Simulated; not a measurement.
# MnAsH2O5 (MnAsO4 with H2O): loss of molecules, part 2 of 3

This session takes MnAsH2O5 (MnAsO4 with H2O) and sets out to take its H2O out and relax what is left.

DFT PBE+U+D3(BJ), scalar-relativistic, plane waves, PAW. The steps go on from the part before.

## (6) More of the same log: 2 of 2 H2O taken out, relaxed

The log, continued:

```text
relax step   3: F+E_penalty+E_count = -22043.97897458 eV  Δ(F+E_penalty+E_count) = -1.581e-1 eV  max|allowed force component| = 1.706e-1 eV/Å  Δτ_max = 0.0820 Å  P = +0.465 GPa  Ω = 185.194 Å³  energy of the carried Pulay correction = +3.015e-2 eV  (9 SCF iters, dr2 threshold 1.20e-6 eV, accepted)
[... from here on, the SCF cycles and remarks between the steps are left out ...]
relax step   4: F+E_penalty+E_count = -22044.05739797 eV  Δ(F+E_penalty+E_count) = -7.842e-2 eV  max|allowed force component| = 9.982e-2 eV/Å  Δτ_max = 0.0986 Å  P = +0.150 GPa  Ω = 180.670 Å³  energy of the carried Pulay correction = +4.556e-2 eV  (8 SCF iters, dr2 threshold 1.20e-6 eV, accepted)
relax step   5: F+E_penalty+E_count = -22044.08884951 eV  Δ(F+E_penalty+E_count) = -3.145e-2 eV  max|allowed force component| = 3.321e-1 eV/Å  Δτ_max = 0.0839 Å  P = +0.260 GPa  Ω = 174.831 Å³  energy of the carried Pulay correction = +6.600e-2 eV  (8 SCF iters, dr2 threshold 6.23e-7 eV, accepted)
relax step   6: F+E_penalty+E_count = -22044.09786196 eV  Δ(F+E_penalty+E_count) = -9.012e-3 eV  max|allowed force component| = 4.130e-2 eV/Å  Δτ_max = 0.0472 Å  P = -0.199 GPa  Ω = 174.150 Å³  energy of the carried Pulay correction = +6.843e-2 eV  (7 SCF iters, dr2 threshold 1.20e-6 eV, accepted)
relax step   7: F+E_penalty+E_count = -22044.10133663 eV  Δ(F+E_penalty+E_count) = -3.475e-3 eV  max|allowed force component| = 1.173e-2 eV/Å  Δτ_max = 0.0094 Å  P = +0.037 GPa  Ω = 173.472 Å³  energy of the carried Pulay correction = +7.085e-2 eV  (6 SCF iters, dr2 threshold 4.50e-7 eV, accepted)
relax step   8: F+E_penalty+E_count = -22044.20850991 eV  Δ(F+E_penalty+E_count) = -1.072e-1 eV  max|allowed force component| = 2.564e-2 eV/Å  Δτ_max = 0.0000 Å  P = +0.683 GPa  Ω = 173.472 Å³  stress off target by 2.49e0 GPa  SCF on the basis re-selected at this cell (its energy is not comparable with the rows above)  (7 SCF iters)
relax step   9: F+E_penalty+E_count = -22044.34171732 eV  Δ(F+E_penalty+E_count) = -1.332e-1 eV  max|allowed force component| = 3.775e-2 eV/Å  Δτ_max = 0.1334 Å  P = +1.147 GPa  Ω = 166.748 Å³  energy of the carried Pulay correction = +2.650e-2 eV  (8 SCF iters, dr2 threshold 1.20e-6 eV, accepted)
relax step  10: F+E_penalty+E_count = -22044.39883020 eV  Δ(F+E_penalty+E_count) = -5.711e-2 eV  max|allowed force component| = 6.146e-2 eV/Å  Δτ_max = 0.0762 Å  P = +0.064 GPa  Ω = 167.549 Å³  energy of the carried Pulay correction = +2.439e-2 eV  (8 SCF iters, dr2 threshold 1.20e-6 eV, accepted)
relax step  11: F+E_penalty+E_count = -22044.40232381 eV  Δ(F+E_penalty+E_count) = -3.494e-3 eV  max|allowed force component| = 4.605e-2 eV/Å  Δτ_max = 0.0466 Å  P = -0.050 GPa  Ω = 167.444 Å³  energy of the carried Pulay correction = +2.490e-2 eV  (7 SCF iters, dr2 threshold 5.79e-7 eV, accepted)
relax step  12: F+E_penalty+E_count = -22044.45425749 eV  Δ(F+E_penalty+E_count) = -5.193e-2 eV  max|allowed force component| = 4.712e-2 eV/Å  Δτ_max = 0.0000 Å  P = +0.312 GPa  Ω = 167.444 Å³  stress off target by 1.32e0 GPa  SCF on the basis re-selected at this cell (its energy is not comparable with the rows above)  (6 SCF iters)
relax step  13: F+E_penalty+E_count = -22044.48321110 eV  Δ(F+E_penalty+E_count) = -2.895e-2 eV  max|allowed force component| = 1.593e-2 eV/Å  Δτ_max = 0.0397 Å  P = +0.223 GPa  Ω = 166.976 Å³  energy of the carried Pulay correction = +2.354e-3 eV  (7 SCF iters, dr2 threshold 1.20e-6 eV, accepted)
relax step  14: F+E_penalty+E_count = -22044.48399020 eV  Δ(F+E_penalty+E_count) = -7.791e-4 eV  max|allowed force component| = 2.065e-2 eV/Å  Δτ_max = 0.0458 Å  P = -0.014 GPa  Ω = 167.987 Å³  energy of the carried Pulay correction = -1.213e-3 eV  (7 SCF iters, dr2 threshold 8.97e-7 eV, accepted)
relax step  15: F+E_penalty+E_count = -22044.49490754 eV  Δ(F+E_penalty+E_count) = -1.092e-2 eV  max|allowed force component| = 1.984e-2 eV/Å  Δτ_max = 0.0000 Å  P = +0.082 GPa  Ω = 167.987 Å³  stress off target by 4.74e-1 GPa  SCF on the basis re-selected at this cell (its energy is not comparable with the rows above)  (6 SCF iters)
relax step  16: F+E_penalty+E_count = -22044.49908158 eV  Δ(F+E_penalty+E_count) = -4.174e-3 eV  max|allowed force component| = 1.036e-2 eV/Å  Δτ_max = 0.0354 Å  P = +0.026 GPa  Ω = 168.047 Å³  energy of the carried Pulay correction = -7.898e-5 eV  (7 SCF iters, dr2 threshold 5.62e-7 eV, accepted)
Basis set: ecut = 420 eV, 3305 PW (Γ), exchange–correlation on 72×72×100 points (8 copies of the dense FFT grid, shifted against one another)
iter 1 solved again at ethr=2.04e-7 eV; its pass at ethr=3.10e-3 eV (dr2=2.20e-4 eV) is discarded
SCF iter   1: F=—  HF=-22044.499979 eV  |F-HF|=—  |Δ(HF+E_count)|=         —  Δρ=6.58e-5 (↑6.49e-5 ↓6.58e-5)  dr2=2.66e-6  dr2_m=4.90e-8  M=8.000 μB ∫|m|=8.670 μB  β_m=0.30  ethr=2.04e-7  ⟨swp⟩=3.0  Hψ=20881  notcnv=0
preconditioner: auto → Resta (q_TF=auto, 2.534 Å⁻¹)  ε∞=4.5  [insulator: Δε(μ)=2.148 eV  Ē_g=12.909 eV  σ=0.100 eV  W_gap=1.00  n_scr=40 (ndim 8)  ℏωp=24.3 eV  f_vac=0.207  D(μ)=0.00/eV (n_scr^D=0)  ε∞_Penn≈4.5]
spin=Collinear: Resta preconditioning applied to the charge; magnetization (m = ρ↑ − ρ↓) channel mixes plain (no charge-response kernel on spin).
SCF iter   2: F=—  HF=-22044.500149 eV  |F-HF|=—  |Δ(HF+E_count)|=   1.70e-4  Δρ=4.66e-5 (↑4.59e-5 ↓4.66e-5)  dr2=1.33e-6  dr2_m=2.74e-8  M=8.000 μB ∫|m|=8.670 μB  β_m=0.65  ethr=2.47e-9  ⟨swp⟩=2.1  Hψ=4260  notcnv=0
SCF iter   3: F=—  HF=-22044.500315 eV  |F-HF|=—  |Δ(HF+E_count)|=   1.67e-4  Δρ=3.66e-6 (↑3.66e-6 ↓2.63e-6)  dr2=4.98e-8  dr2_m=1.43e-9  M=8.000 μB ∫|m|=8.670 μB  β_m=0.58  ethr=1.23e-9  ⟨swp⟩=2.0  Hψ=5088  notcnv=0
SCF iter   4: F=—  HF=-22044.500315 eV  |F-HF|=—  |Δ(HF+E_count)|=   1.68e-8  Δρ=1.47e-6 (↑1.47e-6 ↓1.07e-6)  dr2=1.18e-8  dr2_m=3.53e-10  M=8.000 μB ∫|m|=8.670 μB  β_m=0.79  ethr=7.11e-12  ⟨swp⟩=6.0  Hψ=12652  notcnv=0
SCF iter   5: F=—  HF=-22044.500315 eV  |F-HF|=—  |Δ(HF+E_count)|=   3.51e-8  Δρ=1.21e-6 (↑1.21e-6 ↓1.11e-6)  dr2=8.27e-9  dr2_m=5.04e-11  M=8.000 μB ∫|m|=8.670 μB  β_m=0.68  ethr=7.11e-12  ⟨swp⟩=4.0  Hψ=9879  notcnv=0
SCF iter   6: F=-22044.500315 eV  HF=-22044.500315 eV  |F-HF|=6.98e-10  |Δ(HF+E_count)|=  9.79e-10  Δρ=3.01e-7 (↑3.01e-7 ↓2.58e-7)  dr2=5.99e-10  dr2_m=4.70e-12  M=8.000 μB ∫|m|=8.670 μB  ethr=7.11e-12  ⟨swp⟩=3.8  Hψ=8991  notcnv=0
SCF 17 converged in 6 iterations: F = -22044.500315 eV  dr2 = 5.99e-10
relax step  17: F+E_penalty+E_count = -22044.50031539 eV  Δ(F+E_penalty+E_count) = -1.234e-3 eV  max|allowed force component| = 1.106e-2 eV/Å  Δτ_max = 0.0000 Å  P = +0.034 GPa  Ω = 168.047 Å³  stress off target by 1.77e-1 GPa  SCF on the basis re-selected at this cell (its energy is not comparable with the rows above)  (6 SCF iters)
basis re-selected at this cell: Δ(F+E_penalty+E_count) = -1.234e-3 eV, ΔP = +0.008 GPa vs the last step (what re-selecting the basis moved, of the pressure what is left beyond the Pulay correction that the steps carried, after the strain that the cell walked since its last selection, with what the two solves' SCF thresholds leave and, on support functions, any second-order correction that the steps lacked; it is no measure of the basis error at this ecutwfc). The dense FFT grid was sized anew with the basis: this SCF ran on 36×36×50 points, the steps before it on 36×36×48, so part of this shift can come from that change (see relax.cell in the input reference). This SCF's stress stands 1.77e-1 GPa from its target on what of the cell is left free (relax.cell.stress_tol is 4.00e-1 GPa) and its largest allowed force component is 1.11e-2 eV/Å (relax.f_tol is 5.20e-2 eV/Å): within both
SCF converged after 6 iterations
Magnetization: 8.0000 μB (58.0000 up, 50.0000 down)
Absolute magnetization: 8.6902 μB (∫|ρ↑−ρ↓|, with the PAW one-centre terms)
Spin contamination: 0.1505 ħ² per cell (⟨S²⟩ above its minimum at these occupations)
Per-site moments (μB) at R_I (Å): [(3.363986457597817, 0.7900629655301877), (3.363986457597814, 0.7900629655301874), (0.008543940136354384, 0.7061818100270144), (0.008543940136354391, 0.7061818100270144), (-0.02574764891383942, 0.706181810027015), (-0.025747648913839294, 0.7061818100270144), (-0.025747648913839398, 0.7061818100270145), (-0.025747648913839353, 0.7061818100270144), (-0.011946202590792706, 0.708170295255857), (-0.011946202590792756, 0.7081702952558582), (-0.0119462025907928, 0.7081702952558574), (-0.011946202590792737, 0.708170295255857)]
Free energy (F): -22044.500315 eV
Harris-Foulkes:  -22044.500315 eV  (|F-HF|=6.98e-10)
Internal energy: -22044.500315 eV  (E = F + TS)
E sigma→0 (E₀):  -22044.500315 eV
Fermi energy:    5.558285 eV
--- Per-component energies (eV) ---
  E_band       = -1573.746776
  E_kinetic    = 2195.255187
  E_local      = -13742.168284  (includes V_loc(G=0)·N_el)
  E_nonlocal   = -454.691448
  E_hartree    = 6034.012988
  E_xc         = -965.879987
  E_vxc        = -1189.600535  (∫ρ·V_xc dr)
  E_hubbard    = 2.854167  (on-site DFT+U / exact-exchange correction)
  E_vhub       = -13.811421  (the Hubbard potential's part of the band-sum identity)
  E_paw        = -7548.144603  (= ΣΔE_a)
  E_vpaw       = -436.776037  (= ΣTr[D̂ρ^β])
  E_aug_tail   = 0.019408  (compensation charges beyond the density's cutoff)
  E_ewald      = -7563.857626
  E_disp       = -1.900116  (pairwise vdW)
  E_smearing   = -0.000000  (= −TS)
  E_closure    = 0.000000  (closes the sum)
  Σ components = -22044.500315   (vs F -22044.500315, Δ=0.00e0)
--- Forces (eV/Å), atoms counted from 1 ---
  atom   1  Mn     0.00000000    -0.00000000    -0.00000000
  atom   2  Mn    -0.00000000    -0.00000000     0.00000000
  atom   3  As     0.00000000    -0.00572099     0.00000000
  atom   4  As    -0.00000000     0.00572099    -0.00000000
  atom   5  O     -0.00589890    -0.00985611    -0.01106477
  atom   6  O      0.00589890    -0.00985611     0.01106477
  atom   7  O      0.00589890     0.00985611     0.01106477
  atom   8  O     -0.00589890     0.00985611    -0.01106477
  atom   9  O     -0.01016590     0.00153369     0.00339367
  atom  10  O      0.01016590     0.00153369    -0.00339367
  atom  11  O      0.01016590    -0.00153369    -0.00339367
  atom  12  O     -0.01016590    -0.00153369     0.00339367
  max |Σ_I F_I| component: 1.73e-18 eV/Å
--- Stress (GPa, compression-positive) ---
        0.081348       0.000000       0.059673
        0.000000      -0.117811      -0.000000
        0.059674      -0.000000       0.139453
  P = ⅓ Tr σ = 0.0343 GPa (0.343 kbar)
--- Band table (eV; the first three rows and the last of 48) ---
  k-point 0 ↑: bands = ["-76.6949", "-76.6949", "-45.4128", "-45.4127", "-45.3949", "-45.3949", "-45.3646", "-45.3646", "-31.2272", "-31.2268", "-31.2258", "-31.2253", "-31.2116", "-31.2115", "-31.1442", "-31.1437", "-31.1256", "-31.1251", "-15.1628", "-14.5931", "-13.0031", "-12.8001", "-12.7258", "-12.4303", "-12.3885", "-12.3461", "-4.2351", "-3.6143", "-1.8965", "-1.6146", "-1.3030", "-0.7204", "-0.3497", "-0.0722", "0.0689", "0.0874", "0.1336", "0.3024", "0.4832", "0.5071", "0.6986", "1.6134", "1.7381", "2.2425", "2.4885", "2.6559", "2.8827", "2.9094", "3.2852", "3.3593", "3.4180", "3.5338", "3.6503", "3.7636", "3.8540", "4.0471", "4.0789", "4.3221", "6.9828", "7.1054", "8.2210", "9.9536", "12.0917", "12.8206", "12.8825", "12.9199", "12.9365", "13.4155", "13.6580", "14.1212"]
  k-point 1 ↑: bands = ["-76.6949", "-76.6949", "-45.4128", "-45.4127", "-45.3949", "-45.3949", "-45.3646", "-45.3646", "-31.2271", "-31.2264", "-31.2261", "-31.2254", "-31.2116", "-31.2115", "-31.1441", "-31.1438", "-31.1255", "-31.1252", "-15.0969", "-14.7023", "-12.8866", "-12.7896", "-12.7373", "-12.4601", "-12.4178", "-12.3581", "-4.1602", "-3.7292", "-1.7650", "-1.5285", "-1.2012", "-0.9142", "-0.6065", "-0.3875", "0.0412", "0.1046", "0.2778", "0.3607", "0.3885", "0.6583", "1.0224", "1.4898", "1.9874", "2.2186", "2.4658", "2.6710", "2.9741", "3.0319", "3.0622", "3.2570", "3.3175", "3.4808", "3.6931", "3.7766", "3.8907", "3.9449", "4.1636", "4.2609", "6.9848", "7.0700", "8.5231", "9.7626", "12.2126", "12.5535", "12.5952", "13.1952", "13.4176", "13.4806", "13.5112", "14.0869"]
  k-point 2 ↑: bands = ["-76.6949", "-76.6949", "-45.4128", "-45.4128", "-45.3949", "-45.3949", "-45.3646", "-45.3646", "-31.2267", "-31.2267", "-31.2258", "-31.2258", "-31.2116", "-31.2116", "-31.1439", "-31.1439", "-31.1253", "-31.1253", "-14.9193", "-14.9193", "-12.7642", "-12.7642", "-12.6524", "-12.6524", "-12.3877", "-12.3877", "-3.9630", "-3.9630", "-1.5131", "-1.5131", "-0.9794", "-0.9794", "-0.8771", "-0.8771", "0.1165", "0.1165", "0.2718", "0.2718", "0.6485", "0.6485", "1.3321", "1.3321", "2.2273", "2.2273", "2.5779", "2.5779", "2.9213", "2.9213", "3.1019", "3.1019", "3.3959", "3.3959", "3.6650", "3.6650", "4.0051", "4.0051", "4.1604", "4.1604", "7.0093", "7.0093", "9.1905", "9.1905", "12.3465", "12.3465", "12.8745", "12.8745", "13.5912", "13.5912", "13.8427", "13.8427"]
  k-point 23 ↓: bands = ["-72.3627", "-72.3627", "-41.3887", "-41.3887", "-41.3504", "-41.3504", "-40.7132", "-40.7132", "-31.2197", "-31.2197", "-31.2185", "-31.2185", "-31.2056", "-31.2056", "-31.1363", "-31.1363", "-31.1199", "-31.1199", "-14.6687", "-14.6687", "-13.0906", "-13.0906", "-12.5713", "-12.5713", "-12.4997", "-12.4997", "-3.6535", "-3.6535", "-0.6167", "-0.6167", "0.0187", "0.0187", "0.2052", "0.2052", "1.2948", "1.2948", "1.7174", "1.7174", "2.4624", "2.4624", "2.8605", "2.8605", "2.9387", "2.9387", "3.2815", "3.2815", "3.5308", "3.5308", "4.1138", "4.1138", "8.3832", "8.3832", "8.5675", "8.5675", "8.7478", "8.7478", "8.7971", "8.7971", "9.1895", "9.1895", "10.7718", "10.7718", "12.0674", "12.0674", "13.1588", "13.1588", "13.3900", "13.3900", "15.0496", "15.0496"]
Occupation matrices written to <dir>
--- Relaxed structure (13 steps of the walk, 13 accepted, 4 SCFs on fresh bases) ---
  F+E_penalty+E_count = -22044.50031539 eV   max|allowed force component| = 1.106e-2 eV/Å   (the final SCF, on the basis selected at the relaxed cell)
  cell:  # Å, volume = 168.0466 Å³
    - [3.9964739122891872, -2.9188751846709287, 0.6054618957212575]
    - [3.9964739122891872, 2.9188751846709287, 0.6054618957212575]
    - [-2.0078770875869623, 0.0, 6.898705985667301]
  atoms:
    - { symbol: Mn, position: [-5.898059818321144e-17, 0.5, 0.0] }
    - { symbol: Mn, position: [0.5, -5.551115123125783e-17, 0.49999999999999994] }
    - { symbol: As, position: [0.5885286458560854, 0.41147135414391445, 0.25] }
    - { symbol: As, position: [0.41147135414391434, 0.5885286458560853, 0.7499999999999999] }
    - { symbol: O, position: [0.22277487542353777, 0.7264428164267445, 0.9420853157274283] }
    - { symbol: O, position: [0.27355718357325565, 0.7772251245764623, 0.5579146842725717] }
    - { symbol: O, position: [0.7772251245764622, 0.27355718357325565, 0.05791468427257171] }
    - { symbol: O, position: [0.7264428164267444, 0.2227748754235377, 0.4420853157274282] }
    - { symbol: O, position: [0.3686777568331255, 0.25802663912183565, 0.7120513192136932] }
    - { symbol: O, position: [0.7419733608781645, 0.6313222431668748, 0.7879486807863065] }
    - { symbol: O, position: [0.6313222431668747, 0.7419733608781643, 0.28794868078630637] }
    - { symbol: O, position: [0.25802663912183577, 0.3686777568331256, 0.21205131921369352] }
--- Löwdin populations: 12 sites ---
  site symbol       q [e]    m [muB]
     0     Mn     13.4854     3.9917
     1     Mn     13.4854     3.9917
     2     As     13.1117     0.0301
     3     As     13.1117     0.0301
     4      O      6.7503    -0.0215
     5      O      6.7503    -0.0215
     6      O      6.7503    -0.0215
     7      O      6.7503    -0.0215
     8      O      6.7754    -0.0035
     9      O      6.7754    -0.0035
    10      O      6.7754    -0.0035
    11      O      6.7754    -0.0035
  spilling = 0.006510 (of n_electrons = 108.000000)
```

Wall time 4 min (4 threads of Arm Neoverse V1, shared host); peak memory 1.1 GiB.

Relaxation path:

| step | energy from step 1 (eV/cell) | largest force component (eV/Å) | pressure (GPa) | volume (Å³) |
| --- | --- | --- | --- | --- |
| 1 | 0.0000 | 0.4631 | -2.83 | 194.37 |
| 2 | -0.1818 | 0.2752 | -1.12 | 189.81 |
| 3 | -0.3399 | 0.1706 | 0.47 | 185.19 |
| 4 | -0.4183 | 0.0998 | 0.15 | 180.67 |
| 5 | -0.4498 | 0.3321 | 0.26 | 174.83 |
| 6 | -0.4588 | 0.0413 | -0.20 | 174.15 |
| 7 | -0.4623 | 0.0117 | 0.04 | 173.47 |
| 8 | -0.5695 | 0.0256 | 0.68 | 173.47 |
| 9 | -0.7027 | 0.0377 | 1.15 | 166.75 |
| 10 | -0.7598 | 0.0615 | 0.06 | 167.55 |
| 11 | -0.7633 | 0.0461 | -0.05 | 167.44 |
| 12 | -0.8152 | 0.0471 | 0.31 | 167.44 |
| 13 | -0.8442 | 0.0159 | 0.22 | 166.98 |
| 14 | -0.8449 | 0.0206 | -0.01 | 167.99 |
| 15 | -0.8559 | 0.0198 | 0.08 | 167.99 |
| 16 | -0.8600 | 0.0104 | 0.03 | 168.05 |
| 17 | -0.8613 | 0.0111 | 0.03 | 168.05 |

Step 1 is the start. Steps 8, 12, 15, 17 repeat the geometry before on a plane-wave basis chosen anew for that cell, so the energy can jump there without any move; the table keeps such jumps.

| input's cell | before | after | change |
| --- | --- | --- | --- |
| a (Å) | 5.300 | 4.986 | -5.9 % |
| b (Å) | 5.300 | 4.986 | -5.9 % |
| c (Å) | 7.516 | 7.185 | -4.4 % |
| α (°) | 104.19 | 96.17 | -8.03° |
| β (°) | 104.19 | 96.17 | -8.03° |
| γ (°) | 97.45 | 71.67 | -25.78° |
| volume (Å³/atom) | 16.20 | 14.00 | -13.5 % |

The largest move, 0.45 Å, apart from the change of the cell, is shared by several atoms, O12 among them.

## (7) Full relaxation

Contents of input.yaml:

```yaml
crystal:
  lattice:
    - [3.9964739123, -2.9188751847, 0.6054618957]
    - [3.9964739123, 2.9188751847, 0.6054618957]
    - [-2.0078770876, 0.0, 6.8987059857]
  atoms:
    - { symbol: Mn, position: [0.0, 0.5, 0.0], spin: 3.7 }
    - { symbol: Mn, position: [0.5, 0.0, 0.5], spin: 3.7 }
    - { symbol: As, position: [0.5885286459, 0.4114713541, 0.25] }
    - { symbol: As, position: [0.4114713541, 0.5885286459, 0.75] }
    - { symbol: O, position: [0.2227748754, 0.7264428164, 0.9420853157] }
    - { symbol: O, position: [0.2735571836, 0.7772251246, 0.5579146843] }
    - { symbol: O, position: [0.7772251246, 0.2735571836, 0.0579146843] }
    - { symbol: O, position: [0.7264428164, 0.2227748754, 0.4420853157] }
    - { symbol: O, position: [0.3686777568, 0.2580266391, 0.7120513192] }
    - { symbol: O, position: [0.7419733609, 0.6313222432, 0.7879486808] }
    - { symbol: O, position: [0.6313222432, 0.7419733609, 0.2879486808] }
    - { symbol: O, position: [0.2580266391, 0.3686777568, 0.2120513192] }
basis:
  ecutwfc: 420
kpoints:
  mp_grid: { grid: [6, 6, 4] }
hamiltonian:
  xc: pbe
  dispersion: d3bj
  hubbard: { sites: [{ species: Mn, l: d, u_eff: 3.9 }] }
scf:
  occupations: { method: gaussian, width: 0.02 }
output:
  forces: true
  stress: true
  eigenvalues: true
  populations: true
magnetization:
  spin_polarized: true
relax:
  adjacent_minimum: "off"
  f_tol: 0.04
  max_steps: 70
  cell: { stress_tol: 0.2 }
```

Run with:

```
$ dft run input.yaml --threads 4 --pin off --max-ram 9216MiB --backend cpu --events-out ev --progress --plain --runs-dir out
```

Standard output, shortened:

```text
Warning: RAYON_NUM_THREADS=4 ignored (pool sized by the plan → 4); use --threads N
Mn: projections on atomic orbitals take those of the free atom [Ne] 3s2 3p6 3d5 4s2, of charge +0.00 (hamiltonian.pseudopotentials.projection_atoms); the dataset's partial waves leave at most 9.0e-7 of an orbital's norm unspanned inside its sphere
[...]
relax step   1: F+E_penalty+E_count = -22044.50052165 eV  Δ(F+E_penalty+E_count) = +0.000e0 eV  max|allowed force component| = 1.107e-2 eV/Å  Δτ_max = 0.0000 Å  P = +0.036 GPa  Ω = 168.047 Å³  (14 SCF iters, dr2 threshold 1.00e-7 eV, accepted)
[...]
relax step   2: F+E_penalty+E_count = -22044.50052168 eV  Δ(F+E_penalty+E_count) = -2.074e-8 eV  max|allowed force component| = 1.108e-2 eV/Å  Δτ_max = 0.0000 Å  P = +0.036 GPa  Ω = 168.047 Å³  stress off target by 1.78e-1 GPa  SCF on the basis re-selected at this cell (its energy is not [...]
```

[end of part 2 of 3]
